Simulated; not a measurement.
The system is CuWO4.

```
CELL_PARAMETERS angstrom
4.69640 0.00000 0.00000
0.20748 4.86918 0.00000
0.73154 0.13478 5.78104
ATOMIC_POSITIONS crystal
W 0.98340 0.26700 0.82550
W 0.01660 0.73300 0.17450
Cu 0.50380 0.23620 0.33790
Cu 0.49620 0.76380 0.66210
O 0.21550 0.05120 0.09640
O 0.78450 0.94880 0.90360
O 0.27070 0.09560 0.61410
O 0.72930 0.90440 0.38590
O 0.77570 0.43240 0.12310
O 0.22430 0.56760 0.87690
O 0.75190 0.41710 0.64440
O 0.24810 0.58290 0.35560
```

Base run:

```yaml
Program: an electronic-structure code
Functional: LDA
Potentials_or_basis: built-in PAW
Cutoff: 420 eV
Density_cutoff: 1680 eV
k_mesh: 6 × 6 × 5
Occupations: fermi-dirac, width 0.05 eV
Spin: no spin polarisation
```

Its results: band gap on the k mesh none (metal or under the smearing width); pressure -6.3 GPa; largest force 2.980 eV/Å.

Question: The run is repeated on the same cell with these changes: functional from LDA to r2SCAN; cutoff from 420 eV to 500 eV; density cutoff from 1680 eV to 2000 eV. What comes out?

Answer: Band gap on the k mesh none (metal or under the smearing width); pressure 0.2 GPa; largest force 3.115 eV/Å.

Caveats: the run has no spin polarisation; semilocal functionals often make such compounds metallic where correlation or magnetic order opens a gap, which also shifts bond lengths; the PAW data sets come from PBE, with cores solved anew for the run's functional, which leaves a small shift of forces and pressure; forces of over 1 eV/Å show positions far from the minimum, so gaps and moduli don't describe the material at rest.

Not every run made on this cell is shown here.

Wall times with 12 atoms in the input: LDA band structure, 36 s on 4 threads of Intel Xeon Platinum 8375C (Ice Lake); r2SCAN band structure, 43 s on 4 threads of Intel Xeon Platinum 8259CL (Skylake/Cascade Lake). Launch command: `dft run input.yaml --threads 4 --pin off --max-ram 11264MiB --backend cpu --events-out ev --progress --plain --runs-dir out`. This isn't a like-for-like benchmark. The hosts were shared with other jobs. The program was a development build.
